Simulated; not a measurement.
# Ga4RuPt: from a guess to a relaxed structure

The task: take a trial cell of Ga4RuPt to zero force and stress.

Method: DFT PBE, scalar-relativistic, plane waves, PAW.

### 1 Starting point

It takes space group F-43m (No. 216, cubic). The conventional cell has a = 7.249 Å, b = 7.249 Å, c = 7.249 Å, α = 90.00°, β = 90.00°, γ = 90.00°. Ga (site symmetry 3m) is surrounded by 6 Ga at 2.55 to 2.57 Å. Ru (site symmetry -43m) has 12 Ga at 3.01 Å and 4 Pt at 3.14 Å as nearest neighbours. Around Pt (site symmetry -43m) lie 12 Ga at 3.00 Å and 4 Ru at 3.14 Å.

Coordinates:

```xyz
6
Lattice="0.0000 3.6243 3.6243 3.6243 0.0000 3.6243 3.6243 3.6243 0.0000" Properties=species:S:1:pos:R:3 pbc="T T T"
Ga    2.7141    4.5344    4.5344
Ga    2.7141    2.7141    2.7141
Ga    4.5344    2.7141    4.5344
Ga    4.5344    4.5344    2.7141
Ru    5.4364    5.4364    5.4364
Pt    0.0000    0.0000    0.0000
```

A structure generator made this guess: species swapped into a database cell of ScCu4Sn (F-43m, No. 216), with Pt on the Sc sites, Ga on the Cu sites and Ru on the Sn sites. Lengths come from tabulated atomic sizes and are only a guess.

### 2 The guess as it stands, on a coarse mesh

Contents of input.yaml:

```yaml
crystal:
  lattice:
    - [0.0, 3.62427394, 3.62427394]
    - [3.62427394, 0.0, 3.62427394]
    - [3.62427394, 3.62427394, 0.0]
  atoms:
    - { symbol: Ga, position: [0.87668604, 0.37443799, 0.37443799] }
    - { symbol: Ga, position: [0.37443799, 0.37443799, 0.37443799] }
    - { symbol: Ga, position: [0.37443799, 0.87668604, 0.37443799] }
    - { symbol: Ga, position: [0.37443799, 0.37443799, 0.87668604] }
    - { symbol: Ru, position: [0.75, 0.75, 0.75] }
    - { symbol: Pt, position: [0.0, 0.0, 0.0] }
basis:
  ecutwfc: 420
kpoints:
  mp_grid: { grid: [4, 4, 4] }
hamiltonian:
  xc: pbe
scf:
  occupations: { method: gaussian, width: 0.1 }
  lower_state_search: "off"
output:
  forces: true
  stress: true
  eigenvalues: true
```

On the command line:

```
$ dft run input.yaml --threads 1 --pin off --max-ram 2560MiB --backend cpu --events-out ev --progress --plain --runs-dir out
```

Standard output, shortened:

```text
[...]
SCF converged after 7 iterations
Free energy (F): -33532.117488 eV
[...]
E sigma→0 (E₀):  -33532.100243 eV
Entropy (-TS):   -0.034489 eV (-5.748 meV/atom)
Fermi energy:    15.017480 eV
[...]
--- Forces (eV/Å), atoms counted from 1 ---
  atom   1  Ga     0.13572426    -0.13572426    -0.13572426
  atom   2  Ga     0.13572426     0.13572426     0.13572426
  atom   3  Ga    -0.13572426     0.13572426    -0.13572426
  atom   4  Ga    -0.13572426    -0.13572426     0.13572426
  atom   5  Ru     0.00000000    -0.00000000     0.00000000
  atom   6  Pt    -0.00000000     0.00000000     0.00000000
[...]
--- Stress (GPa, compression-positive) ---
       -2.751929       0.000000       0.000000
        0.000000      -2.751929       0.000000
        0.000000      -0.000000      -2.751929
  P = ⅓ Tr σ = -2.7519 GPa (-27.519 kbar)
--- Band table (eV; the first three rows and the last of 8) ---
[...]
```

Wall time 2.9 s (1 thread of Arm Neoverse V2, shared host); peak memory 0.34 GiB.

Read-out: pressure -2.8 GPa, largest force 0.24 eV/Å, gap on this mesh none (metal). The relaxation goes to the converged mesh at once.

### 3 Spin check on a coarse mesh

input.yaml, as its differences from that of step 2:

```diff
@@ -10,3 +10,3 @@
     - { symbol: Ga, position: [0.37443799, 0.37443799, 0.87668604] }
-    - { symbol: Ru, position: [0.75, 0.75, 0.75] }
+    - { symbol: Ru, position: [0.75, 0.75, 0.75], spin: 1.0 }
     - { symbol: Pt, position: [0.0, 0.0, 0.0] }
@@ -25 +25,4 @@
   eigenvalues: true
+  populations: true
+magnetization:
+  spin_polarized: true
```

On the command line:

```
$ dft run input.yaml --threads 1 --pin off --max-ram 2560MiB --backend cpu --events-out ev --progress --plain --runs-dir out
```

Standard output, shortened:

```text
[...]
SCF converged after 19 iterations
Magnetization: -0.0000 μB (43.0000 up, 43.0000 down)
Absolute magnetization: 0.0000 μB (∫|ρ↑−ρ↓|, with the PAW one-centre terms)
Spin contamination: 0.0000 ħ² per cell (⟨S²⟩ above its minimum at these occupations)
Per-site moments (μB) at R_I (Å): [(-2.336145795401362e-7, 1.0523808510237844), (-2.3361457981257014e-7, 1.0523808510237844), (-2.336145793784432e-7, 1.0523808510237844), (-2.3361457928862296e-7, 1.0523808510237844), (-2.244383880578091e-5, 1.2401092760897514), (1.7191499841644828e-6, [...]
Free energy (F): -33532.117488 eV
[...]
E sigma→0 (E₀):  -33532.100243 eV
Entropy (-TS):   -0.034489 eV (-5.748 meV/atom)
Fermi energy:    15.017463 eV
[...]
--- Forces (eV/Å), atoms counted from 1 ---
  atom   1  Ga     0.13572401    -0.13572401    -0.13572401
  atom   2  Ga     0.13572401     0.13572401     0.13572401
  atom   3  Ga    -0.13572401     0.13572401    -0.13572401
  atom   4  Ga    -0.13572401    -0.13572401     0.13572401
  atom   5  Ru     0.00000000    -0.00000000     0.00000000
  atom   6  Pt    -0.00000000     0.00000000     0.00000000
[...]
--- Stress (GPa, compression-positive) ---
       -2.751993      -0.000000       0.000000
        0.000000      -2.751993       0.000000
        0.000000      -0.000000      -2.751993
  P = ⅓ Tr σ = -2.7520 GPa (-27.520 kbar)
--- Band table (eV; the first three rows and the last of 16) ---
[...]
--- Löwdin populations: 6 sites ---
  site symbol       q [e]    m [muB]
     0     Ga     13.0726     0.0000
     1     Ga     13.0726     0.0000
     2     Ga     13.0726     0.0000
     3     Ga     13.0726     0.0000
     4     Ru     15.8109    -0.0000
     5     Pt     17.6442     0.0000
  spilling = 0.002957 (of n_electrons = 86.000000)
```

It took 14 s on 1 thread of Arm Neoverse V2, shared host; peak memory 0.38 GiB.

Site by site:

```
atom  Löwdin electrons
 Ga1             13.07
 Ga2             13.07
 Ga3             13.07
 Ga4             13.07
 Ru5             15.81
 Pt6             17.64
```

The Löwdin counts miss 0.25 of the 86 electrons, which the atomic orbitals do not span, so they are no charges.

The same cell is solved with trial moments on Ru. The largest site moment that stays is 0.00 μB and the cell's total 0.00 μB. The workflow keeps spin only above 0.25 μB on a site, so the next run goes without spin.

(Continued in part 2 of 2.)
